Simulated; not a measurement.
# Cs2CuF4: Fermi surface or band edges

Aim: solve Cs2CuF4 self-consistently, get levels and band slopes on a dense mesh, and map the Fermi surface or, if there is a gap, the valleys at its edges.

Program: an electronic-structure code. Level of theory: DFT PBE, scalar-relativistic, plane waves, PAW; levels and slopes on a dense k mesh at the converged density. These are calculated values, not measurements.

## Step 1: The system as given

The structure is tetragonal, space group I4/mmm (No. 139). The conventional cell has a = 4.319 Å, b = 4.319 Å, c = 14.126 Å, α = 90.00°, β = 90.00°, γ = 90.00°. Cs (site symmetry 4mm) has 9 F at 2.98 to 3.11 Å in its first shell of neighbours. Cu (site symmetry 4/mmm) has 6 F at 1.89 to 2.16 Å in its first shell of neighbours. Around F (site symmetry 4mm) lie 1 Cu at 1.89 Å. Around F (site symmetry mmm) lie 2 Cu at 2.16 Å and 4 Cs at 2.98 Å.

Coordinates:

```cif
data_structure
_symmetry_space_group_name_H-M 'P 1'
_symmetry_Int_Tables_number 1
_cell_length_a 7.6953
_cell_length_b 7.6953
_cell_length_c 7.6953
_cell_angle_alpha 147.402
_cell_angle_beta 147.402
_cell_angle_gamma 46.769
_cell_volume 131.78
loop_
_atom_site_label
_atom_site_type_symbol
_atom_site_fract_x
_atom_site_fract_y
_atom_site_fract_z
_atom_site_occupancy
Cs1 Cs 0.35436 0.35436 0.00000 1
Cs2 Cs 0.64564 0.64564 0.00000 1
Cu1 Cu 0.00000 0.00000 0.00000 1
F1 F 0.13391 0.13391 0.00000 1
F2 F 0.86609 0.86609 0.00000 1
F3 F 0.50000 0.00000 0.50000 1
F4 F 0.00000 0.50000 0.50000 1
```

The structure comes from the Materials Project (structure only) and is not relaxed.

## Step 2: Self-consistency and the dense mesh

input.yaml reads:

```yaml
crystal:
  lattice:
    - [-2.15970356, 2.15970356, 7.0632472]
    - [2.15970356, -2.15970356, 7.0632472]
    - [2.15970356, 2.15970356, -7.0632472]
  atoms:
    - { symbol: Cs, position: [0.35435957, 0.35435957, 0.0] }
    - { symbol: Cs, position: [0.64564043, 0.64564043, 0.0] }
    - { symbol: Cu, position: [0.0, 0.0, 0.0], spin: 1.0 }
    - { symbol: F, position: [0.13390815, 0.13390815, 0.0] }
    - { symbol: F, position: [0.86609185, 0.86609185, 0.0] }
    - { symbol: F, position: [0.5, 0.0, 0.5] }
    - { symbol: F, position: [0.0, 0.5, 0.5] }
basis:
  ecutwfc: 420
kpoints:
  mp_grid: { grid: [14, 14, 14] }
hamiltonian:
  xc: pbe
  pseudopotentials: { kind: paw }
scf:
  occupations: { method: gaussian, width: 0.05 }
output:
  forces: true
  eigenvalues: true
  eigenstates:
    nscf_kmesh: { grid: [24, 24, 24] }
    top_band: c6
    de_dk: true
    localisation: true
  stress: true
  populations: true
checkpoint:
  write: ck
  compress: false
  write_wavefunctions: false
  write_every: 100000
magnetization:
  spin_polarized: true
```

Started as:

```
$ dft run input.yaml --threads 2 --pin off --max-ram 5120MiB --backend cpu --events-out ev --progress --plain --runs-dir out
```

Standard output, shortened:

```text
Warning: RAYON_NUM_THREADS=2 ignored (pool sized by the plan → 2); use --threads N
[...]
Pseudopotentials: kind: paw
Pseudopotential: Cs, paw, valence charge 9, recommended cutoff 420 eV (normal), Cs.paw
Pseudopotential: Cu, paw, valence charge 19, recommended cutoff 420 eV (normal), Cu.paw
Pseudopotential: F, paw, valence charge 7, recommended cutoff 420 eV (normal), F.paw
Functional definition: PBE
[...]
Crystal: 7 atoms, lattice volume = 131.781 Å³
Basis set: ecut = 420 eV, 2559 PW (Γ), FFT grids on a1+a3, a2+a3, a3, exchange–correlation on 60×60×108 points (8 copies of the dense FFT grid, shifted against one another)
Bands: 40, of which v1, the nominal top of the filled ones, is band 33 counted from 1 (32 counted from 0)
Symmetry: 16 space group operations
Space group: I4/mmm (ITA 139), of the structure as read, at distance tolerance 5.1e-5 Å
Magnetic group: BNS 139.531 (UNI 1191), of the structure as read, at distance tolerance 5.1e-5 Å
k-points: 244 of 2744
[...]
Starting moments: Σ|m| = 1 μB on 1 of 7 sites
[...]
SCF iter   1: F=—  HF=-21214.520451 eV  |F-HF|=—  |Δ(HF+E_count)|=         —  Δρ=1.27e-1 (↑8.79e-2 ↓1.27e-1)  dr2=4.83e1  dr2_m=1.78e0  M=0.285 μB ∫|m|=0.295 μB  β_m=0.30  ethr=3.10e-3  ⟨swp⟩=7.9  Hψ=85467  notcnv=0  defer=42
[...]
spin=Collinear: Kerker preconditioning applied to the charge; magnetization (m = ρ↑ − ρ↓) channel mixes plain (no charge-response kernel on spin).
[...]
Fermi energy:    6.141778 eV
[...]
--- Forces (eV/Å), atoms counted from 1 ---
  atom   1  Cs     0.00000000    -0.00000000    -0.02606920
  atom   2  Cs     0.00000000    -0.00000000     0.02606920
  atom   3  Cu    -0.00000000     0.00000000     0.00000000
  atom   4  F     -0.00000000     0.00000000     0.45199043
  atom   5  F      0.00000000    -0.00000000    -0.45199043
  atom   6  F      0.00000000     0.00000000    -0.00000000
  atom   7  F      0.00000000     0.00000000     0.00000000
[...]
--- Stress (GPa, compression-positive) ---
        2.288858       0.000000       0.000000
        0.000000       2.288858       0.000000
        0.000000      -0.000000       3.667356
  P = ⅓ Tr σ = 2.7484 GPa (27.484 kbar)
--- Band table (eV; the first three rows and the last of 488) ---
[...]
--- Löwdin populations: 7 sites ---
  site symbol       q [e]    m [muB]
     0     Cs      8.1111     0.0001
     1     Cs      8.1111     0.0001
     2     Cu     17.7196     0.6687
     3      F      7.6851     0.0782
     4      F      7.6851     0.0782
     5      F      7.6844     0.0844
     6      F      7.6844     0.0844
  spilling = 0.004911 (of n_electrons = 65.000000)
--- Fermi surface from the table of eigenstates, both spin states counted (twice the sheets' area in a run without spin) ---
  How far the three rows differ hints at the mesh's error and does not bound it.
  reading                E - E_F (eV)   area (Å⁻²)  resistivity times mean free path along x, y, z (Ω·m²), under one mean free path over the surface
  by tetrahedra                0.0046        3.580  5.7206e-15  5.7206e-15  5.7852e-13
  by the states' slopes        0.0053        3.484  5.8603e-15  5.8603e-15  1.6902e-12
  on every second point        0.0035        3.551  5.8139e-15  5.8139e-15  2.2440e-13
```

Wall time 12 min (2 threads of Arm Neoverse N1, shared host); peak memory 4.1 GiB.

## Step 3: Levels on the dense mesh

Levels at named points, in eV from the Fermi level, on the 24×24×24 mesh:

```
        band      Γ      M      X      P      N  lowest  highest
  spin-up 33  -1.72  -1.73  -0.38  -0.38  -0.59   -1.73    -0.38
spin-down 32  -1.18  -1.18   0.38   0.38  -0.91   -1.18     0.38
spin-down 33  -0.31  -0.38   0.64   0.64   0.58   -0.38     0.64
```

## Step 4: The Fermi surface

Spin-down band 32: one open hole tube parallel to Γ–M; weight Cu (74 %) and F (26 %).
Spin-down band 33: one open electron tube parallel to Γ–M; mean Fermi speed 2.7 × 10⁵ m/s; weight Cu (75 %) and F (24 %).

The sheets in more detail.

Spin-down band 32: 3.0 to 3.8 × 10⁵ m/s over most of the sheet, 3.4 × 10⁵ m/s on average over states. Spin-down band 33: 2.3 to 3.1 × 10⁵ m/s over most of the sheet, 2.7 × 10⁵ m/s on average over states.

By spin.

Only spin down has states at the Fermi level: the calculation gives a half-metal, with 0.94 states/eV per cell.

Spin-down band 32: one open hole tube parallel to Γ–M; mean Fermi speed 3.4 × 10⁵ m/s; weight Cu (74 %) and F (26 %).
Spin-down band 33: one open electron tube parallel to Γ–M; weight Cu (75 %) and F (24 %).

The nesting function ξ(q) = Σ δ(ε_k) δ(ε_k+q) over all sheets.

The highest maximum lies at X, at q = (0.00, 0.00, −0.50) in units of the primitive reciprocal vectors. It reaches 0.91 of the value at q = 0, against a mean of 0.11. A peak of ξ alone doesn't prove an instability there.

In a rigid-band picture, lowering the level by 0.25 eV removes 0.23 electrons a cell and raising it adds 0.26; the density of states goes from 0.88 through 0.94 to 1.2 states/eV.

## Step 5: Summary of results

| quantity | value |
| --- | --- |
| bands with resolved sheets at the Fermi level | 2 |
| density of states at the Fermi level | 0.94 states/eV per cell |
| intraband plasma frequencies, principal values in rising order | 0.090, 1.6 and 1.6 eV |
| moment | 1.00 μB/cell |

Two bands cross the Fermi level with sheets large enough to resolve; this is a quasi-two-dimensional metal. Spin-down band 33 adds most to the density of states (0.52 states/eV), with a mean Fermi speed of 2.7 × 10⁵ m/s. No Hubbard term was used, so a real, correlated insulator can come out metallic. The magnetic order is the one reached from the typed starting moments, not necessarily the lowest. A 3d oxide or halide like this may well be a Mott insulator, which this functional draws as a metal.
